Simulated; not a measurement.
# A point defect in Si: Al on a Si site, part 3 of 4

A defect calculation: Al on a Si site in Si, supercell of 32 sites, in the charges 0, -1.

DFT PBE, scalar-relativistic, plane waves, PAW. Earlier steps stand in the parts before.

## Step 12: The log goes on: Al on a Si site (a), charge +0, atoms relaxed at the host's cell

The log, continued:

```text
SCF iter   2: F=—  HF=-20246.286330 eV  |F-HF|=—  |Δ(HF+E_count)|=   1.81e-4  Δρ=1.08e-7 (↑1.08e-7 ↓5.78e-8)  dr2=1.60e-10  dr2_m=2.76e-11  M=0.500 μB ∫|m|=0.510 μB  β_m=0.30  ethr=1.00e-12  ⟨swp⟩=17.4  Hψ=5781  notcnv=0
SCF iter   3: F=-20246.286330 eV  HF=-20246.286330 eV  |F-HF|=3.64e-12  |Δ(HF+E_count)|=  4.00e-11  Δρ=8.64e-8 (↑8.64e-8 ↓4.60e-8)  dr2=7.88e-11  dr2_m=1.86e-11  M=0.500 μB ∫|m|=0.510 μB  ethr=1.00e-12  ⟨swp⟩=4.1  Hψ=2867  notcnv=0
SCF 6 converged in 3 iterations: F = -20246.286330 eV  dr2 = 7.88e-11
relax step   6: F+E_penalty+E_count = -20246.28633010 eV  Δ(F+E_penalty+E_count) = -1.637e-10 eV  max|allowed force component| = 2.309e-2 eV/Å  Δτ_max = 0.0000 Å  (3 SCF iters, accepted)
SCF converged after 3 iterations
Magnetization: 0.5000 μB (63.7500 up, 63.2500 down)
Absolute magnetization: 0.5104 μB (∫|ρ↑−ρ↓|, with the PAW one-centre terms)
Spin contamination: 0.0003 ħ² per cell (⟨S²⟩ above its minimum at these occupations)
Per-site moments (μB) at R_I (Å): [(0.026339993870677085, 1.011001663484231), (0.005387456814544429, 0.9718835024540109), (0.00447366611000973, 0.9719708857720352), (0.005865423109257766, 0.9718398726636706), (0.005399601610346936, 0.9719472888185621), (0.005203951085857484, 0.9721531647619358), (0.004828312835596946, 0.9721586293796866), (0.004393078054804022, 0.9720803733326507), (0.005687495482395265, 0.9717065026370763), (0.005421535197026023, 0.9721350471456471), (0.0045047256519797916, 0.9719554018439118), (0.005870440417377235, 0.9718741795846313), (0.005403669931704924, 0.9719431733490657), (0.0056144948467259205, 0.9718383633819413), (0.004876382337334524, 0.9723360041089937), (0.005133017581730007, 0.9718936845864901), (0.019682163982449326, 0.9718383633819413), (0.004524558769614671, 0.972730634843747), (0.00504078495218482, 0.9719708857720352), (0.005261980863579796, 0.9722609536595567), (0.005342341950538379, 0.9722808078614286), (0.004591179270620428, 0.9723338500389088), (0.01859729776844416, 0.9718936845864901), (0.004408829213851916, 0.972503233490965), (0.021721037457802683, 0.9717065026370763), (0.0048192737692250185, 0.9721704075236695), (0.005362042078729181, 0.9719640175700944), (0.005024051404627694, 0.972464019665998), (0.02076099974902615, 0.9718398726636706), (0.004865544438668755, 0.9719554018439118), (0.004665763886514018, 0.9724998225586339), (0.005120138037966246, 0.9720803733326507)]
Free energy (F): -20246.286330 eV
Harris-Foulkes:  -20246.286330 eV  (|F-HF|=3.64e-12)
Internal energy: -20246.284438 eV  (E = F + TS)
E sigma→0 (E₀):  -20246.285384 eV
Entropy (-TS):   -0.001892 eV (-0.059 meV/atom)
Fermi energy:    5.563710 eV
--- Per-component energies (eV) ---
  E_band       = 126.910878
  E_kinetic    = 1266.253158
  E_local      = -891.032603  (includes V_loc(G=0)·N_el)
  E_nonlocal   = 815.039844
  E_hartree    = 244.858842
  E_xc         = -1746.752700
  E_vxc        = -1472.850054  (∫ρ·V_xc dr)
  E_paw        = -16363.418963  (= ΣΔE_a)
  E_vpaw       = -80.217267  (= ΣTr[D̂ρ^β])
  E_aug_tail   = 0.000194  (compensation charges beyond the density's cutoff)
  E_ewald      = -3571.232210
  E_smearing   = -0.001892  (= −TS)
  E_closure    = 0.000000  (closes the sum)
  Σ components = -20246.286330   (vs F -20246.286330, Δ=0.00e0)
--- Forces (eV/Å), atoms counted from 1 ---
  atom   1  Al    -0.00612521    -0.00628444     0.01230419
  atom   2  Si     0.01246755    -0.00353042     0.00802313
  atom   3  Si     0.00289313    -0.00131195     0.00747426
  atom   4  Si     0.00409142    -0.00044438     0.02180880
  atom   5  Si     0.01481597    -0.00139133     0.00646296
  atom   6  Si     0.00154018     0.02030242     0.00254656
  atom   7  Si    -0.00023229     0.00152614    -0.01485343
  atom   8  Si    -0.00592031     0.00105979    -0.00427378
  atom   9  Si     0.00236238    -0.01371729     0.01033391
  atom  10  Si    -0.02083907     0.00717101     0.01026616
  atom  11  Si    -0.00558643     0.01206381     0.00098748
  atom  12  Si    -0.00137966    -0.00126579     0.02196785
  atom  13  Si    -0.01525014    -0.00373223     0.00225734
  atom  14  Si     0.00035258    -0.01939960     0.00304907
  atom  15  Si     0.00293512     0.00193459    -0.01800602
  atom  16  Si    -0.00123143     0.02309240     0.00433779
  atom  17  Si     0.01394416     0.01354679     0.00810808
  atom  18  Si    -0.00265994    -0.00401616    -0.00376141
  atom  19  Si    -0.00088561    -0.00792033    -0.01202882
  atom  20  Si    -0.00169704    -0.00099871    -0.00631651
  atom  21  Si    -0.00270963     0.00363648    -0.00594799
  atom  22  Si     0.00356570    -0.00957591     0.00363170
  atom  23  Si    -0.00987584    -0.00041883     0.00198721
  atom  24  Si    -0.01122200    -0.00755742    -0.00048523
  atom  25  Si    -0.01578833     0.01447370    -0.02171646
  atom  26  Si    -0.00133244     0.00651470     0.00143122
  atom  27  Si    -0.01287857     0.00331241    -0.01607314
  atom  28  Si     0.01075767    -0.00449126    -0.00057100
  atom  29  Si     0.01269519    -0.01248931    -0.02020486
  atom  30  Si     0.01179432    -0.00043951     0.00077515
  atom  31  Si     0.01357385    -0.00389982     0.00241381
  atom  32  Si     0.00782517    -0.00574964    -0.00592807
  max |Σ_I F_I| component: 4.32e-7 eV/Å
--- Band table (eV; the first three rows and the last of 8) ---
  k-point 0 ↑: bands = ["-5.1149", "-5.1136", "-5.1132", "-4.8553", "-3.2469", "-3.2462", "-3.2458", "-3.2422", "-3.2416", "-3.2401", "-3.2371", "-3.2354", "-3.1458", "-3.1446", "-3.1440", "-2.2399", "-0.4190", "-0.4186", "-0.4073", "-0.4069", "-0.4065", "-0.4060", "-0.4048", "-0.4042", "-0.2160", "-0.2159", "-0.2153", "0.6239", "2.0852", "2.0853", "2.0865", "2.1835", "2.4371", "2.4375", "2.4381", "2.4854", "2.4861", "2.4862", "2.5073", "2.5080", "2.7052", "2.7062", "2.7068", "2.8229", "3.7377", "3.7458", "3.7464", "3.7468", "3.7492", "3.7500", "3.8048", "3.8050", "3.8057", "4.1491", "4.1501", "4.1504", "5.1626", "5.1630", "5.1721", "5.1729", "5.1737", "5.5590", "5.5604", "5.5624", "7.4396", "7.4409", "7.4415", "7.4687", "7.4690", "7.4703", "7.5930", "7.5934", "7.5940", "7.6092", "7.6097", "7.6310", "7.9628", "7.9633", "7.9638", "8.4087", "9.4071", "9.4079", "9.4091", "9.4711", "9.4714", "9.6040", "9.6048", "9.6059", "10.4077", "10.4094", "10.4102", "10.4105", "10.4110", "10.4120", "10.4126", "10.4238"]
[... 3 lines left out ...]
--- Relaxed structure (6 steps of the walk, 5 accepted, 0 SCFs on fresh bases) ---
  F+E_penalty+E_count = -20246.28633010 eV   max|allowed force component| = 2.309e-2 eV/Å
  atoms:
    - { symbol: Al, position: [0.4995202584854601, 0.00036564838151829926, 0.24983275078824696] }
    - { symbol: Si, position: [0.2479981199695234, 0.00036102156324593904, 0.5006629039572232] }
    - { symbol: Si, position: [-0.0002910332405742788, 0.000372423180746706, 0.7497187917728627] }
    - { symbol: Si, position: [0.7505917513475135, 0.7487490865797128, 0.2498827616544184] }
    - { symbol: Si, position: [0.7505977201125267, 0.0003822167375225338, -0.0017651879919859947] }
    - { symbol: Si, position: [0.4995488153795714, 0.7487721961169206, 0.5009263433708969] }
    - { symbol: Si, position: [0.24855511157637103, 0.7493754891863671, 0.7473100475144002] }
    - { symbol: Si, position: [-0.0006284393460575938, 0.5001628766538261, 0.2496920583321733] }
    - { symbol: Si, position: [-0.0031384406494658346, 0.7494208790052135, -0.0010730428042139417] }
    - { symbol: Si, position: [0.7513362441618339, 0.5031962019656974, 0.5015893632059055] }
    - { symbol: Si, position: [0.49943517470982957, 0.5003501403457564, 0.7498331463560648] }
    - { symbol: Si, position: [0.24799935229032016, 0.2514376851232365, 0.24990080260855976] }
    - { symbol: Si, position: [0.24871926372888511, 0.49772044999305737, -0.0010926983081565311] }
    - { symbol: Si, position: [0.0021357017955004054, 0.2519029324048343, 0.5014207752776356] }
    - { symbol: Si, position: [0.7511865744837096, 0.25192206974797615, 0.7525383223005817] }
    - { symbol: Si, position: [0.49952714314244273, 0.251526361480767, -0.0016043364514481961] }
    - { symbol: Si, position: [0.7584721210005465, 0.2593058234762781, 0.5087318774891705] }
    - { symbol: Si, position: [0.4995016981706277, 0.25110450615177743, 0.7487024073464873] }
    - { symbol: Si, position: [0.2486004939088777, 0.2482929636336999, -0.0010043619657232935] }
    - { symbol: Si, position: [-0.001469898954748583, 0.0002957916953793549, 0.5005294812658883] }
    - { symbol: Si, position: [-0.0015116339372582186, 0.251152076852531, 0.24987231589277237] }
    - { symbol: Si, position: [0.7505431480265863, 0.0002961816979625212, 0.7486674378801514] }
    - { symbol: Si, position: [0.49964237583757226, 0.0005255932953603382, -0.008980790507927217] }
    - { symbol: Si, position: [0.24857209855908824, 0.7494480419407932, 0.4977036096265295] }
    - { symbol: Si, position: [0.24078769627657765, 0.0003766473911760203, 0.24968121154494763] }
    - { symbol: Si, position: [0.0007638069184138555, 0.7524524932120845, 0.7511452815408238] }
    - { symbol: Si, position: [0.7473570262249379, 0.7494037994708121, -0.001058084453791242] }
    - { symbol: Si, position: [0.4996934712709456, 0.49927735240838994, 0.5007392170089897] }
    - { symbol: Si, position: [0.4996439328808903, 0.7415954473430821, 0.24991351713372625] }
    - { symbol: Si, position: [0.25148794634299415, 0.5014201219485035, 0.7509996229358153] }
    - { symbol: Si, position: [0.000901936247055618, 0.501526011258896, 0.001826074807354111] }
    - { symbol: Si, position: [0.7504250688795024, 0.49927866175687424, 0.24991211847162062] }
--- Löwdin populations: 32 sites ---
  site symbol       q [e]    m [muB]
     0     Al      2.8710     0.0591
     1     Si      3.9483     0.0092
     2     Si      3.9647     0.0084
     3     Si      3.9487     0.0102
     4     Si      3.9487     0.0095
     5     Si      3.9484     0.0089
     6     Si      3.9484     0.0083
     7     Si      3.9646     0.0082
     8     Si      3.9486     0.0098
     9     Si      3.9485     0.0094
    10     Si      3.9647     0.0084
    11     Si      3.9487     0.0102
    12     Si      3.9484     0.0093
    13     Si      3.9487     0.0098
    14     Si      3.9483     0.0084
    15     Si      3.9485     0.0090
    16     Si      4.0490     0.0432
    17     Si      3.9570     0.0086
    18     Si      3.9572     0.0096
    19     Si      3.9573     0.0101
    20     Si      3.9574     0.0102
    21     Si      3.9570     0.0087
    22     Si      4.0483     0.0406
    23     Si      3.9570     0.0085
    24     Si      4.0508     0.0481
    25     Si      3.9571     0.0092
    26     Si      3.9574     0.0103
    27     Si      3.9572     0.0096
    28     Si      4.0500     0.0458
    29     Si      3.9571     0.0093
    30     Si      3.9571     0.0090
    31     Si      3.9572     0.0098
  spilling = 0.009204 (of n_electrons = 127.000000)
```

Wall time 2.5 min (4 threads of Arm Neoverse V2, shared host); peak memory 1.6 GiB.

Relaxation path:

| step | energy from step 1 (eV/cell) | largest force component (eV/Å) |
| --- | --- | --- |
| 1 | 0.0000 | 2.2386 |
| 2 | -0.6363 | 0.5205 |
| 3 | -0.6935 | 0.0231 |
| 4 | -0.6935 | 0.0231 |
| 5x | -0.6910 | 0.1475 |
| 6 | -0.6935 | 0.0231 |

Step 1 is the start. Step 4 solves the same geometry again. 1 step was tried and not accepted (marked x).

Largest move: Si17, 0.23 Å.

Total moment 0.50 μB. The largest moments inside atomic spheres (μB): no single atom.

The maps below use the cell's axes, with the origin moved to put the defect at the centre.

Density in a lattice plane of the grid's cell (edges 9.47 and 9.47 Å, at 0.500 of the third edge), which holds Al and Si.

Ten even steps from ' ' (0.02 e/Å³) to '@' (0.57 e/Å³):
```
++##==..                    ..--**==--**######==
@@##==::........::..        ..--++++==------++%%
@@%%++------==++++--..        ..::::......::==%%
++==######**--==**--..                    ..==##
  ==@@@@@@--  --++::                      ::++::
--**######==++**==..                    ..--**==
==------++%%@@##==..      ......        ..--++++
..  ..::++%%@@##++--::::::::--::..        ..::..
      ::++**==++##**==::....::::                
    ..--++..  ++@@##==..  ..::..                
    ..==**--==##**++--....--::..                
    ..--++++==--::::--==**++--....  ....::..    
    ....::....  ....--**%%##++--::--==++++--..  
                  ..==##**++##******--==**--..  
                  ::++--  --@@@@@@--  ::++::    
                ..--++--::**######====**==..    
....::....      ..--++++====--==++%%@@%%==::..  
==++++--..      ..::::::......::==##@@%%++------
--==**--..                    ..==##++==######**
  ::++::                      ::++::  --@@@@@@--
```
Columns run along the first of these edges and rows up along the second, over one cell in 24 and 20 even steps from the bottom left corner. Atoms in the plane (fractional): Al at (0.50, 0.50), Si at (0.25, 0.75), Si at (1.00, 1.00), Si at (0.75, 0.25), Si at (1.00, 0.75), Si at (0.75, 1.00), Si at (0.50, 0.24), Si at (0.24, 0.50).

ELF in the same plane.

Ten even steps from ' ' (0.00) to '@' (0.96):
```
++****--..                  ::++++--::**@@@@##--
@@@@##==::::::--==--..      ::++**++==++****##%%
@@%%##****++==++**++::      ..--==--::::::==%%@@
++--##@@@@++::--++++::          ..      ..==##**
++--@@@@@@--++::====..                  ..====::
::**@@@@##--++****--..      ....        ::++++--
==++****##@@@@@@##==::..::::----::      ::++**++
::..::==%%@@@@%%####**==::--++==::      ..--==--
    ..++##**====%%@@@@--    ::==::          ..  
    ::++--::++++@@@@%%  --  ..--..              
    --**++::::##@@@@++  ..==++--..              
  ..--****++++**##++++%%@@@@%%==::..::--==--..  
    ::------::::::==%%@@@@@@%%**++++==++**++::  
                ..==%%%%##++##%%%%**::--++++::  
                ..==++::++--@@@@@@--++::====..  
    ....        ::++==::::++@@@@##--==**##==..  
::--==--..      ::++**++==**##**##%%@@@@%%==::..
==++**++::      ::==++==----::==##@@@@@@##****++
::--++++::        ......    ..--**##++--##@@@@**
++::====..                  ..====::++--@@@@@@--
```
Columns run along the first of these edges and rows up along the second, over one cell in 24 and 20 even steps from the bottom left corner. Atoms in the plane (fractional): Al at (0.50, 0.50), Si at (0.25, 0.75), Si at (1.00, 1.00), Si at (0.75, 0.25), Si at (1.00, 0.75), Si at (0.75, 1.00), Si at (0.50, 0.24), Si at (0.24, 0.50).

Both are smooth fields of the valence electrons: close to the nuclei they are not physical.

Spin density (up less down) in a lattice plane of the grid's cell (edges 9.47 and 9.47 Å, at 0.500 of the third edge), which holds Al and Si.

Ten even steps from '0' (0.00 e/Å³) to '9' (0.02 e/Å³):
```
000000000000000000000000
000000000000000000000000
000000000000000000000000
001221000000000000000000
002220000000000000000000
011100000000000000000000
000001100000000000000000
000012101211011100000000
000122016641001100000000
000220049840000000000000
000220156520111000000000
000110022123542000000000
000000000125752000000000
000000000025421010000000
000000000010001220000000
000000000000022110011000
000000000012211000221000
000000000001000001210000
000000000000000001100000
000000000000000000000000
```
Columns run along the first of these edges and rows up along the second, over one cell in 24 and 20 even steps from the bottom left corner. Atoms in the plane (fractional): Al at (0.50, 0.50), Si at (0.25, 0.75), Si at (1.00, 1.00), Si at (0.75, 0.25), Si at (1.00, 0.75), Si at (0.75, 1.00), Si at (0.50, 0.24), Si at (0.24, 0.50).

Outside the cores ELF peaks at 0.96 on the Al–Si line, 1.2 Å from Al; 0.96 on the Si–Si line, 1.2 Å from Si.

## Step 13: Charge state -1

The start is the relaxed geometry of the nearest charge, nudged a little.

input.yaml reads:

```yaml
crystal:
  lattice:
    - [-5.4700937642, 5.4700937642, -5.4700937642]
    - [5.4700937642, -5.4700937642, -5.4700937642]
    - [-5.4700937642, -5.4700937642, 5.4700937642]
  atoms:
    - { symbol: Al, position: [0.4955084786, 0.0001563854, 0.2500288926] }
    - { symbol: Si, position: [0.24799812, 0.0003610216, 0.500662904] }
    - { symbol: Si, position: [-0.0002910332, 0.0003724232, 0.7497187918] }
    - { symbol: Si, position: [0.7505917513, 0.7487490866, 0.2498827617] }
    - { symbol: Si, position: [0.7505977201, 0.0003822167, -0.001765188] }
    - { symbol: Si, position: [0.4995488154, 0.7487721961, 0.5009263434] }
    - { symbol: Si, position: [0.2485551116, 0.7493754892, 0.7473100475] }
    - { symbol: Si, position: [-0.0006284393, 0.5001628767, 0.2496920583] }
    - { symbol: Si, position: [-0.0031384406, 0.749420879, -0.0010730428] }
    - { symbol: Si, position: [0.7513362442, 0.503196202, 0.5015893632] }
    - { symbol: Si, position: [0.4994351747, 0.5003501403, 0.7498331464] }
    - { symbol: Si, position: [0.2479993523, 0.2514376851, 0.2499008026] }
    - { symbol: Si, position: [0.2487192637, 0.49772045, -0.0010926983] }
    - { symbol: Si, position: [0.0021357018, 0.2519029324, 0.5014207753] }
    - { symbol: Si, position: [0.7511865745, 0.2519220697, 0.7525383223] }
    - { symbol: Si, position: [0.4995271431, 0.2515263615, -0.0016043365] }
    - { symbol: Si, position: [0.7529697496, 0.2595120893, 0.5049904483] }
    - { symbol: Si, position: [0.4995016982, 0.2511045062, 0.7487024073] }
    - { symbol: Si, position: [0.2486004939, 0.2482929636, -0.001004362] }
    - { symbol: Si, position: [-0.001469899, 0.0002957917, 0.5005294813] }
    - { symbol: Si, position: [-0.0015116339, 0.2511520769, 0.2498723159] }
    - { symbol: Si, position: [0.750543148, 0.0002961817, 0.7486674379] }
    - { symbol: Si, position: [0.5049657056, 0.0018115322, -0.0074217066] }
    - { symbol: Si, position: [0.2485720986, 0.7494480419, 0.4977036096] }
    - { symbol: Si, position: [0.242106996, 0.0019021945, 0.2498705877] }
    - { symbol: Si, position: [0.0007638069, 0.7524524932, 0.7511452815] }
    - { symbol: Si, position: [0.7473570262, 0.7494037995, -0.0010580845] }
    - { symbol: Si, position: [0.4996934713, 0.4992773524, 0.500739217] }
    - { symbol: Si, position: [0.4984668364, 0.742317716, 0.2502564656] }
    - { symbol: Si, position: [0.2514879463, 0.5014201219, 0.7509996229] }
    - { symbol: Si, position: [0.0009019362, 0.5015260113, 0.0018260748] }
    - { symbol: Si, position: [0.7504250689, 0.4992786618, 0.2499121185] }
  host:
    lattice:
      - [0.0, 2.7350468821, 2.7350468821]
      - [2.7350468821, 0.0, 2.7350468821]
      - [2.7350468821, 2.7350468821, 0.0]
    atoms:
      - { symbol: Si, position: [0.75, 0.75, 0.75] }
      - { symbol: Si, position: [0.5, 0.5, 0.5] }
total_charge: -1
basis:
  ecutwfc: 420
  xc_grid: 2
kpoints:
  mp_grid: { grid: [2, 2, 2], shift: [0.5, 0.5, 0.5] }
hamiltonian:
  xc: pbe
scf:
  occupations: { method: gaussian, width: 0.01 }
output:
  forces: true
  stress: false
  eigenvalues: true
  charged_corrections:
    defect_position: [0.5, 0.0, 0.25]
    epsilon: [[12.9823, 0.0, 0.0], [0.0, 12.9823, 0.0], [0.0, 0.0, 12.9823]]
  write_density: true
  write_potential: true
  elf: true
  volumetric_format: npy
relax:
  adjacent_minimum: "off"
  f_tol: 0.025
  max_steps: 45
```

The run is started by

```bash
$ dft run input.yaml --threads 4 --pin off --max-ram 8192MiB --backend cpu --events-out ev --progress --plain --runs-dir out
```

Log (excerpt; [...] marks lines left out):

```text
Warning: RAYON_NUM_THREADS=4 ignored (pool sized by the plan → 4); use --threads N
[...]
[... 4 set-up lines as earlier in the session ...]
[...]
Crystal: 32 atoms, lattice volume = 654.703 Å³
[...]
Fermi energy:    6.115519 eV
[...]
--- Forces (eV/Å), atoms counted from 1 ---
  atom   1  Al    -0.00138268    -0.00109886    -0.00070613
  atom   2  Si     0.00047094    -0.00009809     0.00153153
  atom   3  Si    -0.00012164    -0.00077143    -0.00023383
  atom   4  Si     0.00063187     0.00098919     0.00085883
  atom   5  Si    -0.00090498    -0.00020804     0.00146611
  atom   6  Si     0.00028082    -0.00040453    -0.00140671
  atom   7  Si     0.00038114     0.00127285     0.00137792
  atom   8  Si    -0.00066565    -0.00054551     0.00030469
[...]
```

[end of part 3 of 4]
